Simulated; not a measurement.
# GaP₂H (singlet): one geometry, many settings at a displaced geometry (v2)

Aim: run GaP₂H (singlet) at one geometry under a spread of methods and options, and see what each costs and gives.

Method: the settings change from run to run; program: unnamed code, Gaussian basis.

23 further runs of the same task are left out: 5 for a known fault of the program, 7 that didn't finish, 11 set aside as unsound or not needed.

## Step 1: The geometry

The geometry is a PBE0/def2-TZVP stationary point (not a proven minimum) with its atoms shifted at random (size 0.100 Å). No spin-orbit coupling is included. The filled d shell of Ga may be among the frozen orbitals whatever the setting's name suggests; the logs give the count.

4 atoms, charge 0, spin multiplicity 1.

Atoms are counted from 1 here; the program's logs count them from 0.

Bond lengths: Ga1–P2 2.529 Å, Ga1–P3 2.604 Å, P2–P3 2.047 Å, P3–H4 1.425 Å. Angles: P2–Ga1–P3 47.0°, Ga1–P2–P3 68.4°, Ga1–P3–P2 64.6°, Ga1–P3–H4 171.4°, P2–P3–H4 108.8°.

## Step 2: BCCD on RHF/def2-SVP

File in.yaml:

```yaml
crystal:
  periodic: [false, false, false]
  atoms:
    - {symbol: Ga, position_ang: [0.059132, -0.072297, 1.123665]}
    - {symbol: P, position_ang: [-0.105742, 1.116860, -1.102059]}
    - {symbol: P, position_ang: [-0.029122, -0.914684, -1.338520]}
    - {symbol: H, position_ang: [0.053987, -1.211817, -2.729732]}
basis:
  gaussian: {orbitals: def2-SVP}
magnetization: {spin_polarized: false}
correlation: {method: bccd, electrons: outside_noble_gas}
```

Launch:

```bash
$ dft run in.yaml --threads 1 --pin off --events-out ev --progress --plain --max-ram 2393MiB
```

What it wrote:

```text
Functional definition: HF
  name "HF"
  cite "Fock, Z. Phys. 61, 126 (1930) doi:10.1007/BF01340294"
  parent pbe
  exchange = exact_x
  correlation = 0
688 factors; integrals over basis functions are off by at most 1.4e-3 eV
mean field evaluation 1: about -70880.1787 eV, gradient 1.0e1 eV
mean field evaluation 2: about -70880.1825 eV, gradient 1.0e1 eV
mean field evaluation 4: about -70880.7737 eV, gradient 2.1e0 eV
mean field evaluation 8: about -70880.7993 eV, gradient 3.5e-4 eV
mean field evaluation 16: about -70880.7953 eV, gradient 1.4e-1 eV
mean field evaluation 32: about -70876.0917 eV, gradient 1.8e-1 eV
mean field -70880.79927397 eV, -2604.8213285871 hartree, gradient 2.8e-6 eV, S^2 0.000000; 0 other end points of the search recorded, 0 dependent functions left out; unrestricted orbitals would lower it
24 core orbitals not correlated: weight in the atoms' cores, before any rotation towards them, 0.998 or more for the frozen orbitals, at most 0.002 for the correlated occupied ones
reference -70880.79927397 eV, -2604.8213285871 hartree; 7, 7 occupied and 42, 42 virtual orbitals, 688 factors
second order -7.55115905 eV of doubles, -0.00000000 eV of singles
cycle   1  -8.08557879 eV  change   -5.3e-1 eV  update   1.0e-1
cycle   2  -8.42123121 eV  change   -3.4e-1 eV  update   3.6e-2
cycle   3  -8.48224056 eV  change   -6.1e-2 eV  update   1.7e-2
cycle   4  -8.48070996 eV  change    1.5e-3 eV  update   6.2e-3
cycle   5  -8.47888378 eV  change    1.8e-3 eV  update   3.1e-3
cycle   6  -8.47873756 eV  change    1.5e-4 eV  update   1.0e-3
cycle   7  -8.47846731 eV  change    2.7e-4 eV  update   3.8e-4
cycle   8  -8.47851861 eV  change   -5.1e-5 eV  update   1.4e-4
cycle   9  -8.47851165 eV  change    7.0e-6 eV  update   5.3e-5
cycle  10  -8.47849359 eV  change    1.8e-5 eV  update   2.4e-5
cycle  11  -8.47849809 eV  change   -4.5e-6 eV  update   1.1e-5
Total energy: -70889.27777206 eV, -2605.1329076450 hartree
```

Wall time 2 s (1 thread of Arm Neoverse V2, shared host).

From the report: correlation -8.4785 eV; largest double amplitude 0.13.

## Step 3: CCSD(T) on RHF/STO-3G

in.yaml: that of step 2 with these lines changed.

```diff
@@ -8,4 +8,5 @@
 basis:
-  gaussian: {orbitals: def2-SVP}
+  gaussian: {orbitals: STO-3G}
 magnetization: {spin_polarized: false}
-correlation: {method: bccd, electrons: outside_noble_gas}
+correlation: {method: ccsd_t, electrons: outside_noble_gas, diis_vectors: 4}
+accuracy: high
```

Launched as before.

What it wrote:

```text
Functional definition: HF
  name "HF"
  cite "Fock, Z. Phys. 61, 126 (1930) doi:10.1007/BF01340294"
  parent pbe
  exchange = exact_x
  correlation = 0
601 factors; integrals over basis functions are off by at most 4.6e-9 eV
mean field evaluation 1: about -70072.6257 eV, gradient 9.6e0 eV
mean field evaluation 2: about -70072.6651 eV, gradient 9.6e0 eV
mean field evaluation 4: about -70073.2999 eV, gradient 2.3e0 eV
mean field evaluation 8: about -70073.5276 eV, gradient 1.5e0 eV
mean field evaluation 16: about -70073.8830 eV, gradient 2.2e-1 eV
mean field evaluation 32: about -70073.5659 eV, gradient 1.4e0 eV
mean field evaluation 64: about -70073.8799 eV, gradient 4.1e-1 eV
mean field evaluation 96: about -70073.7001 eV, gradient 3.2e0 eV
mean field evaluation 128: about -70073.8731 eV, gradient 6.5e-1 eV
mean field evaluation 160: about -70049.9896 eV, gradient 3.0e1 eV
mean field evaluation 192: about -70068.6051 eV, gradient 4.7e0 eV
mean field evaluation 224: about -70067.8699 eV, gradient 1.8e0 eV
mean field evaluation 256: about -70068.2484 eV, gradient 3.8e-2 eV
mean field evaluation 288: about -70068.5003 eV, gradient 3.3e-1 eV
mean field evaluation 320: about -70073.0728 eV, gradient 3.0e0 eV
mean field evaluation 352: about -70073.7611 eV, gradient 6.7e-1 eV
mean field -70073.88529235 eV, -2575.1677867084 hartree, gradient 3.0e-8 eV, S^2 0.000000; 10 other end points of the search recorded, 0 dependent functions left out; unrestricted orbitals would lower it
mean field evaluation 384: about -70073.7999 eV, gradient 9.3e-2 eV
mean field evaluation 416: about -70073.8497 eV, gradient 3.1e-1 eV
mean field evaluation 448: about -70073.8106 eV, gradient 1.5e0 eV
mean field evaluation 480: about -70079.1076 eV, gradient 1.2e0 eV
mean field evaluation 512: about -70078.9215 eV, gradient 6.5e-2 eV
mean field evaluation 544: about -70072.7544 eV, gradient 6.0e0 eV
mean field evaluation 576: about -70073.7422 eV, gradient 1.1e0 eV
mean field evaluation 608: about -70079.1326 eV, gradient 6.2e-3 eV
mean field evaluation 640: about -70078.9268 eV, gradient 4.2e-2 eV
mean field evaluation 672: about -70078.0244 eV, gradient 1.1e0 eV
mean field evaluation 704: about -70079.0690 eV, gradient 4.9e-1 eV
mean field evaluation 736: about -70073.8728 eV, gradient 3.8e-1 eV
mean field evaluation 768: about -70073.5635 eV, gradient 6.1e0 eV
mean field evaluation 800: about -70073.8149 eV, gradient 2.0e-1 eV
determinant -70073.88529235 eV, -2575.1677867084 hartree, with singles and doubles -70078.15256085 eV, -2575.3246059335 hartree
determinant -70073.87679605 eV, -2575.1674744751 hartree, with singles and doubles -70078.14442557 eV, -2575.3243069674 hartree
determinant -70073.88529235 eV, -2575.1677867084 hartree, with singles and doubles -70078.15220557 eV, -2575.3245928770 hartree
determinant -70073.87679605 eV, -2575.1674744751 hartree, with singles and doubles -70078.14407585 eV, -2575.3242941156 hartree
mean field evaluation 832: about -70073.8853 eV, gradient 2.8e-5 eV
unrestricted determinant -70079.13257702 eV, -2575.3606208634 hartree, S^2 1.7797
24 core orbitals not correlated, not the lowest: weight in the atoms' cores, before any rotation towards them, 0.612 or more for the frozen orbitals, at most 0.485 for the correlated occupied ones
reference -70073.88529235 eV, -2575.1677867084 hartree; 7, 7 occupied and 6, 6 virtual orbitals, 601 factors
second order -3.62407432 eV of doubles, -0.00000000 eV of singles
cycle   1  -4.26691113 eV  change    2.1e-6 eV  update   2.6e-6
cycle   2  -4.26690906 eV  change    2.1e-6 eV  update   2.0e-6
cycle   3  -4.26690758 eV  change    1.5e-6 eV  update   8.8e-7
cycle   4  -4.26690822 eV  change   -6.5e-7 eV  update   3.2e-7
cycle   5  -4.26690845 eV  change   -2.2e-7 eV  update   1.2e-7
cycle   6  -4.26690863 eV  change   -1.8e-7 eV  update   8.2e-8
cycle   7  -4.26690859 eV  change    3.2e-8 eV  update   4.4e-8
cycle   8  -4.26690708 eV  change    1.5e-6 eV  update   3.8e-7
cycle   9  -4.26690694 eV  change    1.5e-7 eV  update   1.7e-7
cycle  10  -4.26690666 eV  change    2.8e-7 eV  update   8.2e-8
cycle  11  -4.26690656 eV  change    9.9e-8 eV  update   3.3e-8
cycle  12  -4.26690655 eV  change    7.9e-9 eV  update   1.3e-8
cycle  13  -4.26690655 eV  change    2.4e-9 eV  update   5.7e-9
cycle  14  -4.26690655 eV  change   -3.6e-9 eV  update   2.5e-9
cycle  15  -4.26690655 eV  change  -3.0e-10 eV  update  9.8e-10
perturbative correction -0.13038898 eV, -0.0047917067 hartree
WARN: the method's energy lies above the unrestricted determinant's, so it is not that of the lowest state
Total energy: -70078.28258788 eV, -2575.3293843388 hartree
```

It took 21 s on 1 thread of Arm Neoverse V2, shared host.

From the report: correlation -4.3973 eV; T1 0.023; largest double amplitude 0.20. The report marks this result as in doubt.

## Step 4: HF/6-31G*

in.yaml: that of step 3 with these lines changed.

```diff
@@ -8,5 +8,5 @@
 basis:
-  gaussian: {orbitals: STO-3G}
+  gaussian: {orbitals: "6-31G*", fitting: {mean_field: def2-universal-jkfit}}
 magnetization: {spin_polarized: false}
-correlation: {method: ccsd_t, electrons: outside_noble_gas, diis_vectors: 4}
-accuracy: high
+hamiltonian: {xc: hf}
+output: {orbitals: {seedname: orbitals}}
```

Launched as before.

What it wrote:

```text
Functional definition: HF
  name "HF"
  cite "Fock, Z. Phys. 61, 126 (1930) doi:10.1007/BF01340294"
  parent pbe
  exchange = exact_x
  correlation = 0
540 factors; integrals over basis functions are off by at most 8.3e-2 eV
mean field evaluation 1: about -70884.0956 eV, gradient 1.1e1 eV
mean field evaluation 2: about -70884.6250 eV, gradient 6.1e0 eV
mean field evaluation 4: about -70884.7866 eV, gradient 4.9e-1 eV
mean field -70884.78886561 eV, -2604.9679433755 hartree, gradient 1.3e-5 eV, S^2 0.000000; 0 other end points of the search recorded, 0 dependent functions left out
reference -70884.78886561 eV, -2604.9679433755 hartree; 31, 31 occupied and 44, 44 virtual orbitals, 540 factors
Total energy: -70884.78886561 eV, -2604.9679433755 hartree
```

Run time: 0.57 s. Hardware: 1 thread of Arm Neoverse V2, shared host.

(Continued in part 2 of 2.)
